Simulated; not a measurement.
**AsH+ (doublet): the correlation ladder at distance As1–H2 = 2.426 Å, cc-pVTZ**

How much of the correlation energy of AsH+ (doublet) does each wave-function method recover here?

The runs use an electronic-structure code, Gaussian basis; cc-pVTZ, core rule «outside noble gas», up to 14 orbitals frozen.

Plan: UHF; CCSD(T) on ROHF; CCSD(T) on UHF; BCCD(T) on ROHF; CISD; CCSDT(Q) on ROHF; CCSDT(Q) on UHF; CASSCF and MRCISD+Q, 3 electrons in 3 orbitals; CASSCF and NEVPT2, 3 electrons in 3 orbitals; CASSCF and MRCISD+Q, 5 electrons in 5 orbitals; CASSCF and NEVPT2, 5 electrons in 5 orbitals; Full CI.

16 further runs of the same task are left out: 13 that didn't finish, 3 set aside as unsound or not needed.

## (1) The system

The geometry derives from a PBE0/def2-TZVP stationary point (not a proven minimum). One bond is set to the value named and the two fragments are kept rigid. No spin-orbit coupling is included. The filled d shell of As may be among the frozen orbitals whatever the setting's name suggests; the logs give the count.

2 atoms, charge 1, spin multiplicity 2.

Atoms are counted from 1 here; the program's logs count them from 0.

No contacts short enough for the rule that draws bonds.

In the tables R marks a restricted open-shell determinant and U an unrestricted one; 'pair' is the active space of 3 electrons in 3 orbitals; 'valence' is the active space of 5 electrons in 5 orbitals; energies count from the table's Hartree-Fock row.

## (2) UHF

in.yaml

```yaml
crystal:
  periodic: [false, false, false]
  atoms:
    - {symbol: As, position_ang: [0.000000, 0.000000, 0.000000]}
    - {symbol: H, position_ang: [0.000000, 0.000000, 2.426000]}
basis:
  gaussian: {orbitals: cc-pVTZ}
total_charge: 1
magnetization: {spin_polarized: true, initial_magnetization: 1}
hamiltonian: {xc: hf}
output: {orbitals: {seedname: orbitals}}
```

Launch:

```console
$ dft run in.yaml --threads 1 --pin off --events-out ev --progress --plain --max-ram 2393MiB
```

Log:

```text
Functional definition: HF
  name "HF"
  cite "Fock, Z. Phys. 61, 126 (1930) doi:10.1007/BF01340294"
  parent pbe
  exchange = exact_x
  correlation = 0
356 factors; integrals over basis functions are off by at most 9.2e-4 eV
mean field evaluation 1: about -60799.8680 eV, gradient 5.8e0 eV
mean field evaluation 2: about -60799.8670 eV, gradient 5.8e0 eV
mean field evaluation 4: about -60800.1478 eV, gradient 9.8e-1 eV
mean field evaluation 8: about -60800.1287 eV, gradient 6.0e-2 eV
mean field evaluation 16: about -60801.1304 eV, gradient 1.5e-5 eV
mean field evaluation 32: about -60801.1133 eV, gradient 2.8e-1 eV
mean field evaluation 64: about -60800.7619 eV, gradient 8.0e-1 eV
mean field evaluation 96: about -60790.7609 eV, gradient 1.0e1 eV
mean field evaluation 128: about -60800.7163 eV, gradient 3.7e-1 eV
mean field evaluation 160: about -60800.1286 eV, gradient 4.5e-6 eV
mean field -60801.13040629 eV, -2234.4003299448 hartree, gradient 5.1e-6 eV, S^2 1.504755; 5 other end points of the search recorded, 0 dependent functions left out
reference -60801.13040629 eV, -2234.4003299448 hartree; 17, 16 occupied and 40, 41 virtual orbitals, 356 factors
Total energy: -60801.13040629 eV, -2234.4003299448 hartree
```

Wall time 1.4 s (1 thread of Arm Neoverse V2, shared host).

From the report: ⟨S²⟩ of the determinant 1.505 (pure doublet: 0.75). The determinant is far from a pure spin state, so its energy mixes those of several spin states (harmless only where they are near-degenerate, as at dissociation).

## (3) CCSD(T) on ROHF

in.yaml

```yaml
crystal:
  periodic: [false, false, false]
  atoms:
    - {symbol: As, position_ang: [0.000000, 0.000000, 0.000000]}
    - {symbol: H, position_ang: [0.000000, 0.000000, 2.426000]}
basis:
  gaussian: {orbitals: cc-pVTZ}
total_charge: 1
magnetization: {spin_polarized: false, initial_magnetization: 1}
correlation: {method: ccsd_t, electrons: outside_noble_gas}
output: {forces: true}
```

Same command.

Log, cut to the lines that bear on the results:

```text
Functional definition: HF
  name "HF"
  cite "Fock, Z. Phys. 61, 126 (1930) doi:10.1007/BF01340294"
  parent pbe
[...]
356 factors; integrals over basis functions are off by at most 9.2e-4 eV
[...]
mean field -60800.01490112 eV, -2234.3593358860 hartree, gradient 3.1e-6 eV, S^2 0.750000; 8 other end points of the search recorded, 0 dependent functions left out
[...]
determinant -60800.01490112 eV, -2234.3593358860 hartree, with singles and doubles -60803.65378260 eV, -2234.4930623138 hartree
determinant -60799.10217269 eV, -2234.3257937349 hartree, with singles and doubles -60801.83675081 eV, -2234.4262876270 hartree
determinant -60798.32824626 eV, -2234.2973524632 hartree, with singles and doubles -60801.20645002 eV, -2234.4031245003 hartree
unrestricted determinant -60801.13040629 eV, -2234.4003299448 hartree, S^2 1.5048
14 core orbitals not correlated: weight in the atoms' cores, before any rotation towards them, 1.000 or more for the frozen orbitals, at most 0.000 for the correlated occupied ones
reference -60800.01490112 eV, -2234.3593358860 hartree; 3, 2 occupied and 40, 41 virtual orbitals, 356 factors
second order -2.56751533 eV of doubles, -0.07515159 eV of singles
cycle   1  -3.55586635 eV  change   -8.6e-2 eV  update   2.4e-2
[...]
cycle  14  -3.58225809 eV  change    1.1e-6 eV  update   7.6e-7
perturbative correction -0.14954498 eV, -0.0054956767 hartree
[...]
Total energy: -60803.74670419 eV, -2234.4964771193 hartree
Atom 0 at     0.000000     0.000000     0.000000 Å, force     0.000000    -0.000000     2.083509 eV/Å
Atom 1 at     0.000000     0.000000     2.426000 Å, force    -0.000000    -0.000000    -2.083509 eV/Å
Dipole moment:     0.000000    -0.000000     0.148493 e Å
```

It took 6 s on 1 thread of Arm Neoverse V2, shared host.

From the report: correlation -3.7318 eV; T1 0.045; largest double amplitude 0.30.

## (4) CCSD(T) on UHF

Edit in.yaml of step 3 so:

```diff
@@ -8,3 +8,3 @@
 total_charge: 1
-magnetization: {spin_polarized: false, initial_magnetization: 1}
+magnetization: {spin_polarized: true, initial_magnetization: 1}
 correlation: {method: ccsd_t, electrons: outside_noble_gas}
```

Same command.

Log, cut to the lines that bear on the results:

```text
Functional definition: HF
  name "HF"
  cite "Fock, Z. Phys. 61, 126 (1930) doi:10.1007/BF01340294"
  parent pbe
[...]
356 factors; integrals over basis functions are off by at most 9.2e-4 eV
[...]
mean field -60801.13040629 eV, -2234.4003299448 hartree, gradient 5.8e-7 eV, S^2 1.504755; 20 other end points of the search recorded, 0 dependent functions left out
determinant -60801.13040629 eV, -2234.4003299448 hartree, with singles and doubles -60803.56112840 eV, -2234.4896573346 hartree
determinant -60801.07901183 eV, -2234.3984412332 hartree, with singles and doubles -60803.08796354 eV, -2234.4722688466 hartree
determinant -60800.78927401 eV, -2234.3877935649 hartree, with singles and doubles -60803.40740198 eV, -2234.4840079931 hartree
determinant -60800.72004869 eV, -2234.3852495811 hartree, with singles and doubles -60802.79383530 eV, -2234.4614598335 hartree
[...]
determinant -60800.12856624 eV, -2234.3635130018 hartree, with singles and doubles -60803.65743270 eV, -2234.4931964525 hartree
14 core orbitals not correlated: weight in the atoms' cores, before any rotation towards them, 1.000 or more for the frozen orbitals, at most 0.000 for the correlated occupied ones
reference -60801.13040629 eV, -2234.4003299448 hartree; 3, 2 occupied and 40, 41 virtual orbitals, 356 factors
second order -1.65827014 eV of doubles, -0.00000000 eV of singles
cycle   1  -2.45298699 eV  change   -1.0e-6 eV  update   2.3e-6
[...]
cycle   6  -2.45299257 eV  change   -1.9e-8 eV  update   4.1e-9
perturbative correction -0.12563291 eV, -0.0046169244 hartree
[...]
Total energy: -60803.70903177 eV, -2234.4950926834 hartree
Atom 0 at     0.000000     0.000000     0.000000 Å, force     0.000000     0.000000     2.189894 eV/Å
Atom 1 at     0.000000     0.000000     2.426000 Å, force     0.000000    -0.000000    -2.189894 eV/Å
Dipole moment:    -0.000000    -0.000000     0.156846 e Å
```

Run time: 12 s. Hardware: 1 thread of Arm Neoverse V2, shared host.

From the report: ⟨S²⟩ of the determinant 1.505 (pure doublet: 0.75); correlation -2.5786 eV; T1 0.092; largest double amplitude 0.28. The determinant is far from a pure spin state, so its energy mixes those of several spin states (harmless only where they are near-degenerate, as at dissociation).

## (5) BCCD(T) on ROHF

in.yaml

```yaml
crystal:
  periodic: [false, false, false]
  atoms:
    - {symbol: As, position_ang: [0.000000, 0.000000, 0.000000]}
    - {symbol: H, position_ang: [0.000000, 0.000000, 2.426000]}
basis:
  gaussian: {orbitals: cc-pVTZ}
total_charge: 1
magnetization: {spin_polarized: false, initial_magnetization: 1}
correlation: {method: bccd_t, electrons: outside_noble_gas}
```

Launched as before.

Log, cut to the lines that bear on the results:

```text
Functional definition: HF
  name "HF"
  cite "Fock, Z. Phys. 61, 126 (1930) doi:10.1007/BF01340294"
  parent pbe
[...]
356 factors; integrals over basis functions are off by at most 9.2e-4 eV
[...]
mean field -60800.01490112 eV, -2234.3593358860 hartree, gradient 3.1e-6 eV, S^2 0.750000; 8 other end points of the search recorded, 0 dependent functions left out
[...]
determinant -60800.01490112 eV, -2234.3593358860 hartree, with singles and doubles -60803.65378260 eV, -2234.4930623138 hartree
determinant -60799.10217269 eV, -2234.3257937349 hartree, with singles and doubles -60801.83675081 eV, -2234.4262876270 hartree
determinant -60798.32824626 eV, -2234.2973524632 hartree, with singles and doubles -60801.20645002 eV, -2234.4031245003 hartree
unrestricted determinant -60801.13040629 eV, -2234.4003299448 hartree, S^2 1.5048
14 core orbitals not correlated: weight in the atoms' cores, before any rotation towards them, 1.000 or more for the frozen orbitals, at most 0.000 for the correlated occupied ones
reference -60800.01490112 eV, -2234.3593358860 hartree; 3, 2 occupied and 40, 41 virtual orbitals, 356 factors
second order -2.56751533 eV of doubles, -0.07515159 eV of singles
cycle   1  -3.57088855 eV  change   -1.0e-1 eV  update   2.8e-2
[...]
cycle  15  -3.58957328 eV  change    2.6e-6 eV  update   1.0e-6
perturbative correction -0.13891826 eV, -0.0051051518 hartree
Total energy: -60803.74339266 eV, -2234.4963554228 hartree
```

Wall time 4.7 s (1 thread of Arm Neoverse V2, shared host).

From the report: correlation -3.7285 eV; largest double amplitude 0.29.

## (6) CISD

Edit in.yaml of step 5 so:

```diff
@@ -9,2 +9,2 @@
 magnetization: {spin_polarized: false, initial_magnetization: 1}
-correlation: {method: bccd_t, electrons: outside_noble_gas}
+correlation: {active_space: {ras: {orbitals: [2, 1, 40], electrons: 5, max_holes: 2, max_particles: 2}, fixed_orbitals: true}}
```

Launched as before.

Log:

```text
Functional definition: HF
  name "HF"
  cite "Fock, Z. Phys. 61, 126 (1930) doi:10.1007/BF01340294"
  parent pbe
  exchange = exact_x
  correlation = 0
356 factors; integrals over basis functions are off by at most 9.2e-4 eV
mean field evaluation 1: about -60799.8438 eV, gradient 6.4e0 eV
mean field evaluation 2: about -60799.8427 eV, gradient 6.4e0 eV
mean field evaluation 4: about -60800.0135 eV, gradient 5.0e-1 eV
mean field evaluation 8: about -60800.0149 eV, gradient 2.5e-4 eV
mean field evaluation 16: about -60798.3282 eV, gradient 1.2e-1 eV
mean field evaluation 32: about -60798.4039 eV, gradient 1.0e0 eV
mean field evaluation 64: about -60798.9303 eV, gradient 1.1e0 eV
mean field -60800.01490112 eV, -2234.3593358860 hartree, gradient 3.1e-6 eV, S^2 0.750000; 8 other end points of the search recorded, 0 dependent functions left out
reference -60800.01490112 eV, -2234.3593358860 hartree; 17, 16 occupied and 40, 41 virtual orbitals, 356 factors
state -60803.42976938 eV, -2234.4848299798 hartree
Total energy: -60803.42976938 eV, -2234.4848299798 hartree
```

Wall time 1.6 s (1 thread of Arm Neoverse V2, shared host).

From the report: 5,083 determinants.

## (7) CCSDT(Q) on ROHF

Edit in.yaml of step 6 so:

```diff
@@ -9,2 +9,2 @@
 magnetization: {spin_polarized: false, initial_magnetization: 1}
-correlation: {active_space: {ras: {orbitals: [2, 1, 40], electrons: 5, max_holes: 2, max_particles: 2}, fixed_orbitals: true}}
+correlation: {method: ccsdt_q, electrons: outside_noble_gas}
```

Launched as before.

Log, cut to the lines that bear on the results:

```text
Functional definition: HF
  name "HF"
  cite "Fock, Z. Phys. 61, 126 (1930) doi:10.1007/BF01340294"
  parent pbe
[...]
576 factors; integrals over basis functions are off by at most 1.4e-7 eV
[...]
mean field -60800.01490083 eV, -2234.3593358751 hartree, gradient 3.3e-6 eV, S^2 0.750000; 7 other end points of the search recorded, 0 dependent functions left out
[...]
determinant -60800.01490083 eV, -2234.3593358751 hartree, with singles and doubles -60803.65380022 eV, -2234.4930629612 hartree
determinant -60799.10218215 eV, -2234.3257940824 hartree, with singles and doubles -60801.83677392 eV, -2234.4262884765 hartree
determinant -60798.32824979 eV, -2234.2973525928 hartree, with singles and doubles -60801.20645052 eV, -2234.4031245185 hartree
unrestricted determinant -60801.13040838 eV, -2234.4003300215 hartree, S^2 1.5048
14 core orbitals not correlated: weight in the atoms' cores, before any rotation towards them, 1.000 or more for the frozen orbitals, at most 0.000 for the correlated occupied ones
reference -60800.01490083 eV, -2234.3593358751 hartree; 3, 2 occupied and 40, 41 virtual orbitals, 576 factors
second order -2.56754512 eV of doubles, -0.07515175 eV of singles
cycle   1  -3.15469624 eV  change   -5.1e-1 eV  update   9.4e-2
[...]
cycle  21  -3.76304541 eV  change   -2.2e-7 eV  update   2.5e-7
perturbative correction -0.00660005 eV, -0.0002425475 hartree
Total energy: -60803.78454629 eV, -2234.4978677909 hartree
```

Run time: 14 s. Hardware: 1 thread of Arm Neoverse V2, shared host.

From the report: correlation -3.7696 eV; T1 0.045; largest double amplitude 0.33.

## (8) CCSDT(Q) on UHF

Edit in.yaml of step 7 so:

```diff
@@ -8,3 +8,3 @@
 total_charge: 1
-magnetization: {spin_polarized: false, initial_magnetization: 1}
+magnetization: {spin_polarized: true, initial_magnetization: 1}
 correlation: {method: ccsdt_q, electrons: outside_noble_gas}
```

Same command.

Log, cut to the lines that bear on the results:

```text
Functional definition: HF
  name "HF"
  cite "Fock, Z. Phys. 61, 126 (1930) doi:10.1007/BF01340294"
  parent pbe
[...]
576 factors; integrals over basis functions are off by at most 1.4e-7 eV
[...]
mean field -60801.13040838 eV, -2234.4003300215 hartree, gradient 2.8e-6 eV, S^2 1.504755; 19 other end points of the search recorded, 0 dependent functions left out
determinant -60801.13040838 eV, -2234.4003300215 hartree, with singles and doubles -60803.56114129 eV, -2234.4896578083 hartree
determinant -60801.07901559 eV, -2234.3984413715 hartree, with singles and doubles -60803.08797027 eV, -2234.4722690943 hartree
determinant -60800.78928159 eV, -2234.3877938432 hartree, with singles and doubles -60803.40741907 eV, -2234.4840086211 hartree
determinant -60800.72005956 eV, -2234.3852499805 hartree, with singles and doubles -60802.79385230 eV, -2234.4614604581 hartree
[...]
determinant -60801.07901559 eV, -2234.3984413715 hartree, with singles and doubles -60803.08472496 eV, -2234.4721498314 hartree
determinant -60800.78928159 eV, -2234.3877938432 hartree, with singles and doubles -60803.48432984 eV, -2234.4868350397 hartree
determinant -60800.12856655 eV, -2234.3635130134 hartree, with singles and doubles -60803.65745237 eV, -2234.4931971752 hartree
14 core orbitals not correlated: weight in the atoms' cores, before any rotation towards them, 1.000 or more for the frozen orbitals, at most 0.000 for the correlated occupied ones
reference -60801.13040838 eV, -2234.4003300215 hartree; 3, 2 occupied and 40, 41 virtual orbitals, 576 factors
second order -1.65827652 eV of doubles, -0.00000000 eV of singles
cycle   1  -2.00111370 eV  change   -3.4e-1 eV  update   6.0e-2
[...]
cycle  25  -2.64942640 eV  change    8.4e-8 eV  update   9.1e-8
perturbative correction -0.00660505 eV, -0.0002427312 hartree
Total energy: -60803.78643983 eV, -2234.4979373772 hartree
```

Run time: 18 s. Hardware: 1 thread of Arm Neoverse V2, shared host.

From the report: ⟨S²⟩ of the determinant 1.505 (pure doublet: 0.75); correlation -2.6560 eV; T1 0.118; largest double amplitude 0.37. The determinant is far from a pure spin state, so its energy mixes those of several spin states (harmless only where they are near-degenerate, as at dissociation).

## (9) CASSCF and MRCISD+Q, 3 electrons in 3 orbitals

in.yaml

```yaml
crystal:
  periodic: [false, false, false]
  atoms:
    - {symbol: As, position_ang: [0.000000, 0.000000, 0.000000]}
    - {symbol: H, position_ang: [0.000000, 0.000000, 2.426000]}
basis:
  gaussian: {orbitals: cc-pVTZ}
total_charge: 1
magnetization: {spin_polarized: false, initial_magnetization: 1}
correlation: {method: fic_mrcisd_q, electrons: outside_noble_gas, active_space: {window: {electrons: 3, orbitals: 3}}}
```

Same command.

Log, cut to the lines that bear on the results:

```text
Functional definition: HF
  name "HF"
  cite "Fock, Z. Phys. 61, 126 (1930) doi:10.1007/BF01340294"
  parent pbe
[...]
356 factors; integrals over basis functions are off by at most 9.2e-4 eV
[...]
mean field -60800.01490112 eV, -2234.3593358860 hartree, gradient 3.1e-6 eV, S^2 0.750000; 8 other end points of the search recorded, 0 dependent functions left out
reference -60800.01490112 eV, -2234.3593358860 hartree; 17, 16 occupied and 40, 41 virtual orbitals, 356 factors
state -60801.51888283 eV, -2234.4146061942 hartree
contracted CI cycle   1: correlation 0.00000000 eV, 0.0000000000 hartree, residual 1.05e1 eV
contracted CI cycle   2: correlation -2.08682687 eV, -0.0766894732 hartree, residual 1.73e0 eV
contracted CI cycle   3: correlation -2.15295285 eV, -0.0791195580 hartree, residual 5.26e-1 eV
contracted CI cycle   4: correlation -2.15888728 eV, -0.0793376440 hartree, residual 2.02e-1 eV
[...]
contracted CI cycle   9: correlation -3.04893524 eV, -0.1120463034 hartree, residual 1.49e-2 eV
contracted CI cycle  10: correlation -3.04894003 eV, -0.1120464796 hartree, residual 6.14e-3 eV
contracted CI cycle  11: correlation -3.04894069 eV, -0.1120465036 hartree, residual 2.15e-3 eV
contracted CI cycle  12: correlation -3.04894077 eV, -0.1120465068 hartree, residual 6.78e-4 eV
contracted CI cycle  13: correlation -3.04894078 eV, -0.1120465072 hartree, residual 2.64e-4 eV
state -60800.42784712 eV, -2234.3745113714 hartree; corrected -60803.93701066 eV, -2234.5034707531 hartree
state -60800.42784712 eV, -2234.3745113714 hartree; corrected -60803.93701066 eV, -2234.5034707531 hartree
the orbitals are reached from a further start. From the first start the search ends at -60801.51887504 eV, -2234.4146059080 hartree
WARN: the results are in doubt because another end's mean lies 1.091 eV lower, and its corrected mean 0.138 eV higher
Total energy: -60803.93701066 eV, -2234.5034707531 hartree
In doubt: another end's mean lies 1.091 eV lower, and its corrected mean 0.138 eV higher
```

Run time: 2.9 s. Hardware: 1 thread of Arm Neoverse V2, shared host.

From the report: 2 determinants; active occupations 1.96, 1.00, 0.04. The program marks this result as in doubt; its last lines say why.

## (10) CASSCF and NEVPT2, 3 electrons in 3 orbitals

Edit in.yaml of step 9 so:

```diff
@@ -9,2 +9,2 @@
 magnetization: {spin_polarized: false, initial_magnetization: 1}
-correlation: {method: fic_mrcisd_q, electrons: outside_noble_gas, active_space: {window: {electrons: 3, orbitals: 3}}}
+correlation: {method: sc_nevpt2, electrons: outside_noble_gas, active_space: {window: {electrons: 3, orbitals: 3}}}
```

The command is unchanged.

Log, cut to the lines that bear on the results:

```text
Functional definition: HF
  name "HF"
  cite "Fock, Z. Phys. 61, 126 (1930) doi:10.1007/BF01340294"
  parent pbe
[...]
356 factors; integrals over basis functions are off by at most 9.2e-4 eV
[...]
mean field -60800.01490112 eV, -2234.3593358860 hartree, gradient 3.1e-6 eV, S^2 0.750000; 8 other end points of the search recorded, 0 dependent functions left out
reference -60800.01490112 eV, -2234.3593358860 hartree; 17, 16 occupied and 40, 41 virtual orbitals, 356 factors
state -60801.51888283 eV, -2234.4146061942 hartree
state -60801.51888283 eV, -2234.4146061942 hartree; corrected -60803.27856942 eV, -2234.4792734838 hartree
state -60800.42784712 eV, -2234.3745113714 hartree
state -60800.42784712 eV, -2234.3745113714 hartree; corrected -60802.60756569 eV, -2234.4546145513 hartree
state -60801.51888283 eV, -2234.4146061942 hartree; corrected -60803.27856942 eV, -2234.4792734838 hartree
Total energy: -60803.27856942 eV, -2234.4792734838 hartree
```

It took 2.5 s on 1 thread of Arm Neoverse V2, shared host.

From the report: 5 determinants; active occupations 1.72, 1.00, 0.28.

(Continued in part 2 of 2.)
